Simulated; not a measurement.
**C2HGa (quintet): correlated methods under varied settings**

Aim: run C2HGa (quintet) at one geometry under a spread of methods and options, and see what each costs and gives.

The runs use an electronic-structure code, Gaussian basis; the settings change from run to run.

26 further runs of the same task are left out: 3 for a known fault of the program, 7 that didn't finish, 16 set aside as unsound or not needed.

**1. The system**

The geometry is a PBE0/def2-TZVP stationary point (not a proven minimum) of the parent state, kept for this charge and spin. No spin-orbit coupling is included. The filled d shell of Ga may be among the frozen orbitals whatever the setting's name suggests; the logs give the count.

4 atoms, charge 0, spin multiplicity 5.

Atoms are counted from 1 here; the program's logs count them from 0.

Bond lengths: C1–C2 1.234 Å, C2–Ga3 1.932 Å, Ga3–H4 1.589 Å. Angles: C1–C2–Ga3 153.4°, C2–Ga3–H4 118.5°.

**2. MP2 on ROHF/cc-pVDZ**

The input, in.yaml:

```yaml
crystal:
  periodic: [false, false, false]
  atoms:
    - {symbol: C, position_ang: [0.000000, -0.079629, 2.463328]}
    - {symbol: C, position_ang: [0.000000, 0.277658, 1.282178]}
    - {symbol: Ga, position_ang: [0.000000, -0.051396, -0.621976]}
    - {symbol: H, position_ang: [0.000000, 1.195550, -1.607336]}
basis:
  gaussian: {orbitals: cc-pVDZ}
magnetization: {spin_polarized: false, initial_magnetization: 4}
correlation: {method: mp2, electrons: outside_noble_gas}
output: {forces: true}
```

Started as:

```console
> dft run in.yaml --threads 1 --pin off --events-out ev --progress --plain --max-ram 2393MiB
```

Log (excerpt; [...] marks lines left out):

```text
Functional definition: HF
  name "HF"
  cite "Fock, Z. Phys. 61, 126 (1930) doi:10.1007/BF01340294"
  parent pbe
[...]
634 factors; integrals over basis functions are off by at most 8.6e-4 eV
[...]
mean field -54401.69465841 eV, -1999.2254039035 hartree, gradient 3.0e-6 eV, S^2 6.000000; 12 other end points of the search recorded, 0 dependent functions left out
[...]
16 core orbitals not correlated: weight in the atoms' cores, before any rotation towards them, 0.975 or more for the frozen orbitals, at most 0.027 for the correlated occupied ones
reference -54401.69465841 eV, -1999.2254039035 hartree; 8, 4 occupied and 36, 40 virtual orbitals, 634 factors
second order -5.93301443 eV of doubles, -0.11044736 eV of singles
[...]
Total energy: -54407.73812021 eV, -1999.4474970282 hartree
Atom 0 at     0.000000    -0.079629     2.463328 Å, force     0.000000    -2.380352     9.144054 eV/Å
Atom 1 at     0.000000     0.277658     1.282178 Å, force    -0.000000     2.291515    -8.271889 eV/Å
Atom 2 at     0.000000    -0.051396    -0.621976 Å, force    -0.000000     0.163824    -0.930902 eV/Å
Atom 3 at     0.000000     1.195550    -1.607336 Å, force    -0.000000    -0.074987     0.058736 eV/Å
Dipole moment:    -0.000000    -0.075915     0.479455 e Å
```

Run time: 6 s. Hardware: 1 thread of Intel Xeon 6975P-C, shared host.

**3. CASSCF(4,8)/6-31G**

Changes to in.yaml since step 2:

```diff
@@ -8,5 +8,4 @@
 basis:
-  gaussian: {orbitals: cc-pVDZ}
+  gaussian: {orbitals: 6-31G}
 magnetization: {spin_polarized: false, initial_magnetization: 4}
-correlation: {method: mp2, electrons: outside_noble_gas}
-output: {forces: true}
+correlation: {active_space: {window: {electrons: 4, orbitals: 8}, states: [{multiplicity: 5, weights: [1, 1, 1, 1]}]}}
```

Launched as before.

Log (excerpt; [...] marks lines left out):

```text
Functional definition: HF
  name "HF"
  cite "Fock, Z. Phys. 61, 126 (1930) doi:10.1007/BF01340294"
  parent pbe
[...]
931 factors; integrals over basis functions are off by at most 1.6e-7 eV
[...]
mean field -54392.82687678 eV, -1998.8995189395 hartree, gradient 2.4e-6 eV, S^2 6.000000; 12 other end points of the search recorded, 0 dependent functions left out
reference -54392.82687678 eV, -1998.8995189395 hartree; 24, 20 occupied and 25, 29 virtual orbitals, 931 factors
state -54392.89058669 eV, -1998.9018602353 hartree
state -54391.18890658 eV, -1998.8393246447 hartree
state -54390.06557249 eV, -1998.7980428783 hartree
state -54389.07194442 eV, -1998.7615277204 hartree
Total energy: -54390.80425254 eV, -1998.8251888697 hartree
```

Run time: 15 s. Hardware: 1 thread of Intel Xeon 6975P-C, shared host.

From the report: 70 determinants; active occupations (of the averaged states) 1.00, 1.00, 0.69, 0.55, 0.45, 0.31, 0.00, 0.00.

**4. CCSD(T) on UHF/cc-pVDZ**

The input, in.yaml:

```yaml
crystal:
  periodic: [false, false, false]
  atoms:
    - {symbol: C, position_ang: [0.000000, -0.079629, 2.463328]}
    - {symbol: C, position_ang: [0.000000, 0.277658, 1.282178]}
    - {symbol: Ga, position_ang: [0.000000, -0.051396, -0.621976]}
    - {symbol: H, position_ang: [0.000000, 1.195550, -1.607336]}
basis:
  gaussian: {orbitals: cc-pVDZ}
magnetization: {spin_polarized: true, initial_magnetization: 4}
correlation: {method: ccsd_t, electrons: valence}
scf: {omitted_lower_state_checks: [cluster_reference]}
output: {forces: true}
```

Launched as before.

Log (excerpt; [...] marks lines left out):

```text
Functional definition: HF
  name "HF"
  cite "Fock, Z. Phys. 61, 126 (1930) doi:10.1007/BF01340294"
  parent pbe
[...]
634 factors; integrals over basis functions are off by at most 8.6e-4 eV
[...]
mean field -54402.07513553 eV, -1999.2393861798 hartree, gradient 2.0e-6 eV, S^2 6.174594; 11 other end points of the search recorded, 0 dependent functions left out
11 core orbitals not correlated: weight in the atoms' cores, before any rotation towards them, 1.000 or more for the frozen orbitals, at most 0.000 for the correlated occupied ones
reference -54402.07513553 eV, -1999.2393861798 hartree; 13, 9 occupied and 36, 40 virtual orbitals, 634 factors
second order -6.05933224 eV of doubles, -0.00000000 eV of singles
cycle   1  -6.67985147 eV  change   -6.2e-1 eV  update   9.4e-2
[...]
cycle  28  -7.29277506 eV  change    5.5e-8 eV  update   1.0e-7
perturbative correction -0.33539328 eV, -0.0123254759 hartree
[...]
Total energy: -54409.70330388 eV, -1999.5197161960 hartree
Atom 0 at     0.000000    -0.079629     2.463328 Å, force     0.000000    -2.669271     9.921268 eV/Å
Atom 1 at     0.000000     0.277658     1.282178 Å, force     0.000000     2.618363    -9.189023 eV/Å
Atom 2 at     0.000000    -0.051396    -0.621976 Å, force    -0.000000     0.111830    -0.823730 eV/Å
Atom 3 at     0.000000     1.195550    -1.607336 Å, force     0.000000    -0.060922     0.091486 eV/Å
Dipole moment:     0.000000    -0.056821     0.394475 e Å
Checks for a lower state left out: cluster_reference
```

Run time: 17 s. Hardware: 1 thread of Intel Xeon 6975P-C, shared host; peak memory 0.29 GiB.

From the report: ⟨S²⟩ of the determinant 6.175 (pure quintet: 6.00); correlation -7.6282 eV; T1 0.037; largest double amplitude 0.08.

**5. The runs in one table**

```
                                     level         correlated  functions  energy (eV)  time
                       MP2 on ROHF/cc-pVDZ  outside noble gas         60  -54407.7381   6 s
CASSCF(4,8)/6-31G (mean of several states)                            49  -54390.8043  15 s
                    CCSD(T) on UHF/cc-pVDZ            valence         60  -54409.7033  17 s
```

**6. Outcome**

```
quantity                         value
    runs                             3
quickest      MP2 on ROHF/cc-pVDZ, 6 s
 slowest  CCSD(T) on UHF/cc-pVDZ, 17 s
```

**Reading.** Total energies in different bases, with other cores or another treatment of relativity can't be set against each other. CCSD(T) on UHF/cc-pVDZ took 3 times as long as MP2 on ROHF/cc-pVDZ; the jobs differ in more than the method.
